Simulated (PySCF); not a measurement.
# C6H18Si2: NMR shifts in solvents, part 2 of 2

PySCF 2.14.0. Atoms count from 0.

### 5 Shielding tensors: WP04/pcSseg-1 in chloroform

The job: settings as JSON, then the geometry in Å.

```
{"job": {"kind": "nmr", "xc": "WP04", "basis": "pcSseg-1", "solvent": "chloroform", "pop": false}, "charge": 0, "multiplicity": 1}
C     -1.701017    -0.636122    -1.790493
Si    -1.173334    -0.125732    -0.048270
C     -2.020897     1.502712     0.404260
C     -1.700662    -1.467370     1.175624
Si     1.160747     0.132431     0.042100
C      1.679373     0.618798     1.794579
C      1.720984     1.480854    -1.159334
C      2.002408    -1.496264    -0.422507
H     -1.228040    -1.586380    -2.086798
H     -1.417516     0.127325    -2.532135
H     -2.793701    -0.771159    -1.846654
H     -3.117964     1.393083     0.398994
H     -1.719963     1.842085     1.408090
H     -1.757152     2.296915    -0.312175
H     -2.792823    -1.615910     1.155527
H     -1.224797    -2.431323     0.933708
H     -1.415378    -1.200443     2.205659
H      2.772028     0.750702     1.859243
H      1.206657     1.565671     2.100681
H      1.389055    -0.153219     2.524810
H      1.447178     1.233118    -2.197022
H      1.261266     2.450882    -0.911453
H      2.815595     1.607125    -1.120183
H      1.714013    -1.816888    -1.436191
H      1.724304    -2.300934     0.276454
H      3.099907    -1.392832    -0.399984
```

Method: GIAO WP04/pcSseg-1 NMR shielding, non-relativistic, IEF-PCM chloroform.

The program printed:

```text
coarse grid: 20928 points
cycle   1  E = -831.2046624294  dE =  1.541e-02  |g| = 1.094e+00  |ddm| = 4.480e+00
cycle   2  E = -831.0313257008  dE =  1.733e-01  |g| = 1.311e+00  |ddm| = 1.860e+00
cycle   3  E = -831.5050122659  dE = -4.737e-01  |g| = 5.968e-02  |ddm| = 1.111e+00
cycle   4  E = -831.5056258510  dE = -6.136e-04  |g| = 1.380e-02  |ddm| = 6.764e-02
cycle   5  E = -831.5056712482  dE = -4.540e-05  |g| = 4.580e-03  |ddm| = 2.665e-02
cycle   6  E = -831.5056782803  dE = -7.032e-06  |g| = 4.669e-04  |ddm| = 7.275e-03
final grid: 187800 points
cycle   7  E = -831.5702508083  dE = -7.056e-05  |g| = 1.042e-02  |ddm| = 3.866e-02
cycle   8  E = -831.5702354371  dE =  1.537e-05  |g| = 1.300e-02  |ddm| = 1.883e-02
cycle   9  E = -831.5702787920  dE = -4.335e-05  |g| = 5.776e-04  |ddm| = 9.899e-03
cycle  10  E = -831.5702788511  dE = -5.916e-08  |g| = 1.693e-04  |ddm| = 8.669e-04
cycle  11  E = -831.5702788592  dE = -8.085e-09  |g| = 3.430e-05  |ddm| = 2.942e-04
cycle  12  E = -831.5702788596  dE = -3.647e-10  |g| = 3.120e-06  |ddm| = 5.017e-05
converged SCF energy = -831.5702788596

GIAO shielding tensors (ppm)
atom      isotropic    diamagn.    paramagn.     s11        s22        s33       span
  0 C      174.614     257.658     -83.044    171.450    175.236    177.155      5.704
  1 Si     351.593     887.886    -536.293    336.453    358.493    359.831     23.378
  2 C      174.677     257.713     -83.036    171.715    175.153    177.162      5.447
  3 C      174.589     257.781     -83.192    171.755    174.935    177.077      5.322
  4 Si     351.522     887.895    -536.373    337.007    358.369    359.189     22.183
  5 C      174.574     257.751     -83.177    171.518    175.070    177.133      5.615
  6 C      174.582     257.634     -83.052    171.754    174.810    177.182      5.428
  7 C      174.603     257.776     -83.173    171.671    175.011    177.125      5.454
  8 H       31.529      34.293      -2.765     27.402     29.917     37.267      9.865
  9 H       31.545      34.248      -2.703     27.461     29.853     37.321      9.860
 10 H       31.433      30.692       0.740     27.300     28.892     38.106     10.806
 11 H       31.428      30.689       0.739     27.289     28.874     38.122     10.833
 12 H       31.530      34.357      -2.827     27.355     29.973     37.262      9.907
 13 H       31.548      34.224      -2.676     27.491     29.840     37.312      9.820
 14 H       31.441      30.743       0.698     27.304     28.869     38.149     10.845
 15 H       31.538      34.376      -2.838     27.425     29.949     37.242      9.817
 16 H       31.537      34.356      -2.819     27.412     29.942     37.257      9.845
 17 H       31.442      30.774       0.668     27.311     28.902     38.113     10.802
 18 H       31.539      34.332      -2.793     27.433     29.906     37.279      9.846
 19 H       31.546      34.337      -2.792     27.433     29.922     37.282      9.849
 20 H       31.540      34.245      -2.705     27.443     29.854     37.323      9.880
 21 H       31.542      34.257      -2.714     27.447     29.881     37.300      9.854
 22 H       31.443      30.748       0.695     27.308     28.921     38.100     10.793
 23 H       31.536      34.354      -2.818     27.405     29.934     37.270      9.865
 24 H       31.547      34.320      -2.773     27.454     29.899     37.289      9.835
 25 H       31.438      30.768       0.669     27.302     28.896     38.114     10.813
```

It took 53 s on 1 thread of Intel Xeon Platinum 8488C, shared host; peak memory 1.2 GiB.

In short: δ C0 -1.5, Si1 -12.9, H8 0.04 ppm (means over like atoms).

### 6 Shielding tensors: wB97X-D/pcSseg-1 in chloroform

Same as in step 5 but for these lines:

```diff
@@ -1,2 +1,2 @@
-{"job": {"kind": "nmr", "xc": "WP04", "basis": "pcSseg-1", "solvent": "chloroform", "pop": false}, "charge": 0, "multiplicity": 1}
+{"job": {"kind": "nmr", "xc": "wB97X-D", "basis": "pcSseg-1", "solvent": "chloroform", "pop": false}, "charge": 0, "multiplicity": 1}
 C     -1.701017    -0.636122    -1.790493
```

With the program's defaults for keys left out, this is: GIAO wB97X-D/pcSseg-1 NMR shielding, non-relativistic, IEF-PCM chloroform.

The program printed:

```text
coarse grid: 20928 points
cycle   1  E = -818.2893758249  dE =  2.775e-01  |g| = 4.506e-01  |ddm| = 4.228e+00
cycle   2  E = -818.3197295017  dE = -3.035e-02  |g| = 3.229e-01  |ddm| = 5.814e-01
cycle   3  E = -818.3454127435  dE = -2.568e-02  |g| = 2.279e-02  |ddm| = 2.277e-01
cycle   4  E = -818.3456380126  dE = -2.253e-04  |g| = 3.655e-03  |ddm| = 5.358e-02
cycle   5  E = -818.3456431292  dE = -5.117e-06  |g| = 1.297e-03  |ddm| = 8.812e-03
final grid: 187800 points
cycle   6  E = -818.4037568163  dE = -2.592e-04  |g| = 6.103e-03  |ddm| = 4.736e-02
cycle   7  E = -818.4037634343  dE = -6.618e-06  |g| = 4.277e-03  |ddm| = 9.419e-03
cycle   8  E = -818.4037673950  dE = -3.961e-06  |g| = 4.206e-04  |ddm| = 2.811e-03
cycle   9  E = -818.4037674927  dE = -9.767e-08  |g| = 1.255e-04  |ddm| = 1.232e-03
cycle  10  E = -818.4037674976  dE = -4.981e-09  |g| = 1.853e-05  |ddm| = 2.459e-04
cycle  11  E = -818.4037674979  dE = -2.738e-10  |g| = 8.125e-06  |ddm| = 9.107e-05
converged SCF energy = -818.4037674979

GIAO shielding tensors (ppm)
atom      isotropic    diamagn.    paramagn.     s11        s22        s33       span
  0 C      187.890     256.781     -68.891    184.453    189.382    189.837      5.384
  1 Si     373.292     883.603    -510.311    352.822    382.857    384.196     31.374
  2 C      187.944     256.828     -68.884    184.726    189.280    189.827      5.101
  3 C      187.856     256.885     -69.029    184.808    189.036    189.725      4.917
  4 Si     373.250     883.604    -510.354    353.439    382.772    383.539     30.100
  5 C      187.847     256.857     -69.009    184.543    189.176    189.823      5.280
  6 C      187.845     256.748     -68.903    184.796    188.898    189.842      5.046
  7 C      187.865     256.871     -69.006    184.694    189.101    189.801      5.108
  8 H       31.353      33.333      -1.980     26.750     29.563     37.746     10.996
  9 H       31.371      33.302      -1.931     26.811     29.495     37.807     10.996
 10 H       31.248      30.626       0.623     26.687     28.493     38.565     11.879
 11 H       31.244      30.621       0.624     26.676     28.474     38.583     11.907
 12 H       31.354      33.385      -2.030     26.701     29.622     37.740     11.039
 13 H       31.375      33.288      -1.913     26.846     29.483     37.795     10.950
 14 H       31.258      30.669       0.589     26.693     28.467     38.615     11.921
 15 H       31.364      33.405      -2.042     26.776     29.596     37.719     10.943
 16 H       31.361      33.390      -2.029     26.761     29.587     37.735     10.974
 17 H       31.258      30.693       0.565     26.699     28.502     38.573     11.874
 18 H       31.363      33.367      -2.004     26.782     29.549     37.760     10.978
 19 H       31.371      33.374      -2.002     26.782     29.567     37.766     10.984
 20 H       31.362      33.296      -1.934     26.787     29.496     37.805     11.018
 21 H       31.367      33.308      -1.941     26.793     29.526     37.782     10.989
 22 H       31.262      30.674       0.588     26.700     28.526     38.561     11.860
 23 H       31.360      33.384      -2.023     26.752     29.579     37.750     10.998
 24 H       31.374      33.360      -1.987     26.806     29.545     37.771     10.965
 25 H       31.254      30.687       0.567     26.691     28.497     38.575     11.884
```

Run time: 68 s. Hardware: 1 thread of Intel Xeon Platinum 8488C, shared host; peak memory 1.4 GiB.

This run: δ C0 -2.6, Si1 -20.4, H8 0.03 ppm (means over like atoms).

### 7 Comparing the runs: NMR shifts

Shifts (ppm), means over like atoms, with basis size and wall time:

```
                           run    C0    H8    Si1  functions  time
   PBE0/pcSseg-1 in chloroform  -2.5  0.05  -20.9        240  57 s
  PBE0/pcSseg-1 in cyclohexane  -2.6  0.05  -21.0        240  53 s
   WP04/pcSseg-1 in chloroform  -1.5  0.04  -12.9        240  53 s
wB97X-D/pcSseg-1 in chloroform  -2.6  0.03  -20.4        240  68 s
                      measured     –     –  -19.8          –     –
```

Measured: solution; U. Herzog, Habilitationsschrift, TU Bergakademie Freiberg, 2002/2003.

### 8 Summary of results

This closing draws on all 2 parts.

| quantity | value |
| --- | --- |
| rotational constants (main isotopes) | 1.57, 0.91, 0.91 GHz |
| 13C shifts against TMS (PBE0/pcSseg-1, chloroform, means over atoms taken as alike) | -2.5 ppm |
| 1H shifts against TMS (PBE0/pcSseg-1, chloroform, means over atoms taken as alike) | 0.05 ppm |
| 29Si shifts against TMS (PBE0/pcSseg-1, chloroform, means over atoms taken as alike) | -20.9 ppm |
| measured, and computed on the same scale | Si1 δ -19.8, -20.9 ppm |
| range of the shift of Si1 (PBE0/pcSseg-1 runs) | -21.0 to -20.9 ppm |

Over 7 steps the energy fell by 0.314 eV; of the close pairs, C0–H8 changed most, 1.045 to 1.102 Å. At PBE0/pcSseg-1: The largest span, 30 ppm, is at Si1, Si4, where the paramagnetic term is -511 ppm. The one measured 29Si shift is missed by -1.1 ppm (computed less measured, unscaled). Vibration and temperature are missing from the calculation, and it holds one conformer, so part of the miss against the measured shifts is not the functional's. At one level, PBE0/pcSseg-1: Across the 2 runs the shift of Si1 (with its like atoms) moves most, between -21.0 (PBE0/pcSseg-1 in cyclohexane) and -20.9 ppm (PBE0/pcSseg-1 in chloroform).
